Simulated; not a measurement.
**GaN2H (singlet): correlated methods under varied settings**

What do other methods and options give for GaN2H (singlet) at this geometry, and how long do they take?

Computed with an electronic-structure code, Gaussian basis. Level: the settings change from run to run.

35 further runs of the same task are left out: 9 for a known fault of the program, 9 that didn't finish, 17 set aside as unsound or not needed.

**1. What is computed**

The geometry is a PBE0/def2-TZVP stationary point (not a proven minimum) of the parent state, kept for this charge and spin. No spin-orbit coupling is included. The filled d shell of Ga may be among the frozen orbitals whatever the setting's name suggests; the logs give the count.

4 atoms, charge 0, spin multiplicity 1.

Atoms are counted from 1 here; the program's logs count them from 0.

Bond lengths: Ga1–N2 1.969 Å, Ga1–H4 1.576 Å, N2–N3 1.119 Å. Angles: N2–Ga1–H4 107.9°, Ga1–N2–N3 172.2°.

As a file:

```csv
atom,x (Å),y (Å),z (Å)
Ga1,0.0000,-0.0409,0.7097
N2,0.0000,0.0894,-1.2549
N3,0.0000,0.0117,-2.3709
H4,0.0000,1.4232,1.2923
```

**2. CCSD(T)/6-31G***

The input, in.yaml:

```yaml
crystal:
  periodic: [false, false, false]
  atoms:
    - {symbol: Ga, position_ang: [0.000000, -0.040877, 0.709707]}
    - {symbol: N, position_ang: [0.000000, 0.089387, -1.254874]}
    - {symbol: N, position_ang: [0.000000, 0.011680, -2.370926]}
    - {symbol: H, position_ang: [0.000000, 1.423157, 1.292326]}
basis:
  gaussian: {orbitals: "6-31G*"}
magnetization: {spin_polarized: true, initial_magnetization: 0}
hamiltonian: {xc: {name: B3LYP}}
correlation: {method: ccsd_t, electrons: outside_noble_gas}
```

On the command line:

```console
$ dft run in.yaml --threads 1 --pin off --events-out ev --progress --plain --max-ram 2393MiB
```

Output, cut to the lines that bear on the results:

```text
Functional definition: B3LYP
  name "B3LYP"
  cite "Stephens, Devlin, Chabalowski & Frisch, J. Phys. Chem. 98, 11623 (1994) doi:10.1021/j100096a001"
  cite "Becke, Phys. Rev. A 38, 3098 (1988) doi:10.1103/PhysRevA.38.3098"
  cite "Lee, Yang & Parr, Phys. Rev. B 37, 785 (1988) doi:10.1103/PhysRevB.37.785"
  cite "Vosko, Wilk & Nusair, Can. J. Phys. 58, 1200 (1980) doi:10.1139/p80-159"
[...]
617 factors; integrals over basis functions are off by at most 7.8e-4 eV
[...]
mean field -55366.69582587 eV, -2034.6885427063 hartree, gradient 9.5e-7 eV, S^2 0.000000; 4 other end points of the search recorded, 0 dependent functions left out
16 core orbitals not correlated, not the lowest: weight in the atoms' cores, before any rotation towards them, 0.988 or more for the frozen orbitals, at most 0.009 for the correlated occupied ones
reference -55303.43906344 eV, -2032.3638995639 hartree; 7, 7 occupied and 44, 44 virtual orbitals, 617 factors
second order -10.80708965 eV of doubles, -0.48993653 eV of singles
cycle   1  -10.39720190 eV  change    8.7e-1 eV  update   1.3e-1
[...]
cycle  12  -11.11001616 eV  change    1.0e-5 eV  update   6.3e-6
perturbative correction -0.49858108 eV, -0.0183225169 hartree
Total energy: -55315.04766068 eV, -2032.7905076442 hartree
```

Run time: 7 s. Hardware: 1 thread of Arm Neoverse V2, shared host.

From the report: ⟨S²⟩ of the determinant 0.000 (pure singlet: 0.00); correlation -11.6086 eV; T1 0.028; largest double amplitude 0.09. The orbitals are Kohn-Sham ones, so correlation energy and T1 don't compare with those on Hartree-Fock orbitals.

**3. MP2 on RHF/def2-SVP**

Edit in.yaml of step 2 so:

```diff
@@ -8,5 +8,6 @@
 basis:
-  gaussian: {orbitals: "6-31G*"}
-magnetization: {spin_polarized: true, initial_magnetization: 0}
-hamiltonian: {xc: {name: B3LYP}}
-correlation: {method: ccsd_t, electrons: outside_noble_gas}
+  gaussian: {orbitals: def2-SVP}
+magnetization: {spin_polarized: false}
+correlation: {method: mp2, electrons: all}
+accuracy: high
+output: {forces: true}
```

The command is unchanged.

Output, cut to the lines that bear on the results:

```text
Functional definition: HF
  name "HF"
  cite "Fock, Z. Phys. 61, 126 (1930) doi:10.1007/BF01340294"
  parent pbe
[...]
1289 factors; integrals over basis functions are off by at most 4.6e-9 eV
[...]
mean field -55302.85435218 eV, -2032.3424118215 hartree, gradient 7.0e-8 eV, S^2 0.000000; 2 other end points of the search recorded, 0 dependent functions left out; unrestricted orbitals would lower it
reference -55302.85435218 eV, -2032.3424118215 hartree; 23, 23 occupied and 42, 42 virtual orbitals, 1289 factors
second order -15.58782914 eV of doubles, -0.00000000 eV of singles
[...]
Total energy: -55318.44218132 eV, -2032.9152539766 hartree
Atom 0 at     0.000000    -0.040877     0.709707 Å, force     0.000000    -1.899301     2.836424 eV/Å
Atom 1 at     0.000000     0.089387    -1.254874 Å, force    -0.000000     1.822981    -0.705386 eV/Å
Atom 2 at     0.000000     0.011680    -2.370926 Å, force     0.000000    -0.680294    -1.535240 eV/Å
Atom 3 at     0.000000     1.423157     1.292326 Å, force    -0.000000     0.756613    -0.595798 eV/Å
Dipole moment:    -0.000000     0.245259    -0.505783 e Å
```

It took 4.1 s on 1 thread of Arm Neoverse V2, shared host.

**4. MP2 on UHF/6-31G**

Edit in.yaml of step 3 so:

```diff
@@ -8,5 +8,5 @@
 basis:
-  gaussian: {orbitals: def2-SVP}
-magnetization: {spin_polarized: false}
-correlation: {method: mp2, electrons: all}
+  gaussian: {orbitals: 6-31G}
+magnetization: {spin_polarized: true, initial_magnetization: 0}
+correlation: {method: mp2, electrons: outside_noble_gas}
 accuracy: high
```

Launched as before.

Output, cut to the lines that bear on the results:

```text
Functional definition: HF
  name "HF"
  cite "Fock, Z. Phys. 61, 126 (1930) doi:10.1007/BF01340294"
  parent pbe
[...]
943 factors; integrals over basis functions are off by at most 2.4e-8 eV
[...]
mean field -55301.49380979 eV, -2032.2924128109 hartree, gradient 1.2e-8 eV, S^2 0.444285; 19 other end points of the search recorded, 0 dependent functions left out
16 core orbitals not correlated, not the lowest: weight in the atoms' cores, before any rotation towards them, 0.971 or more for the frozen orbitals, at most 0.025 for the correlated occupied ones
reference -55301.49380979 eV, -2032.2924128109 hartree; 7, 7 occupied and 26, 26 virtual orbitals, 943 factors
second order -7.39170815 eV of doubles, -0.00000000 eV of singles
[...]
WARN: the results are in doubt because the forces break the atoms' symmetry
Total energy: -55308.88551794 eV, -2032.5640530751 hartree
Atom 0 at     0.000000    -0.040877     0.709707 Å, force    -2.473394    -2.633959     5.288613 eV/Å
Atom 1 at     0.000000     0.089387    -1.254874 Å, force     8.702102     0.176233   -30.277468 eV/Å
Atom 2 at     0.000000     0.011680    -2.370926 Å, force    -5.657527     1.313121    25.763841 eV/Å
Atom 3 at     0.000000     1.423157     1.292326 Å, force    -0.571181     1.144605    -0.774986 eV/Å
Dipole moment:     0.333875     0.356183    -1.143744 e Å
In doubt: the forces break the atoms' symmetry
```

It took 11 s on 1 thread of Arm Neoverse V2, shared host.

From the report: ⟨S²⟩ of the determinant 0.444 (pure singlet: 0.00). The program marks this result as in doubt; its last lines say why.

**5. All runs side by side**

 † marks a result that the program doubts.

```csv
level,correlated,functions,energy (eV),time
CCSD(T)/6-31G* (on B3LYP orbitals),outside noble gas,67,-55315.0477,7 s
MP2 on RHF/def2-SVP,all,65,-55318.4422,4.1 s
MP2 on UHF/6-31G †,outside noble gas,49,-55308.8855,11 s
```

**6. Outcome**

| quantity | value |
| --- | --- |
| runs | 3 |
| quickest | MP2 on RHF/def2-SVP, 4.1 s |
| slowest | MP2 on UHF/6-31G †, 11 s |

**Reading.** Total energies in different bases, with other cores or another treatment of relativity can't be set against each other. MP2 on UHF/6-31G † took 3 times as long as MP2 on RHF/def2-SVP; the jobs differ in more than the method.
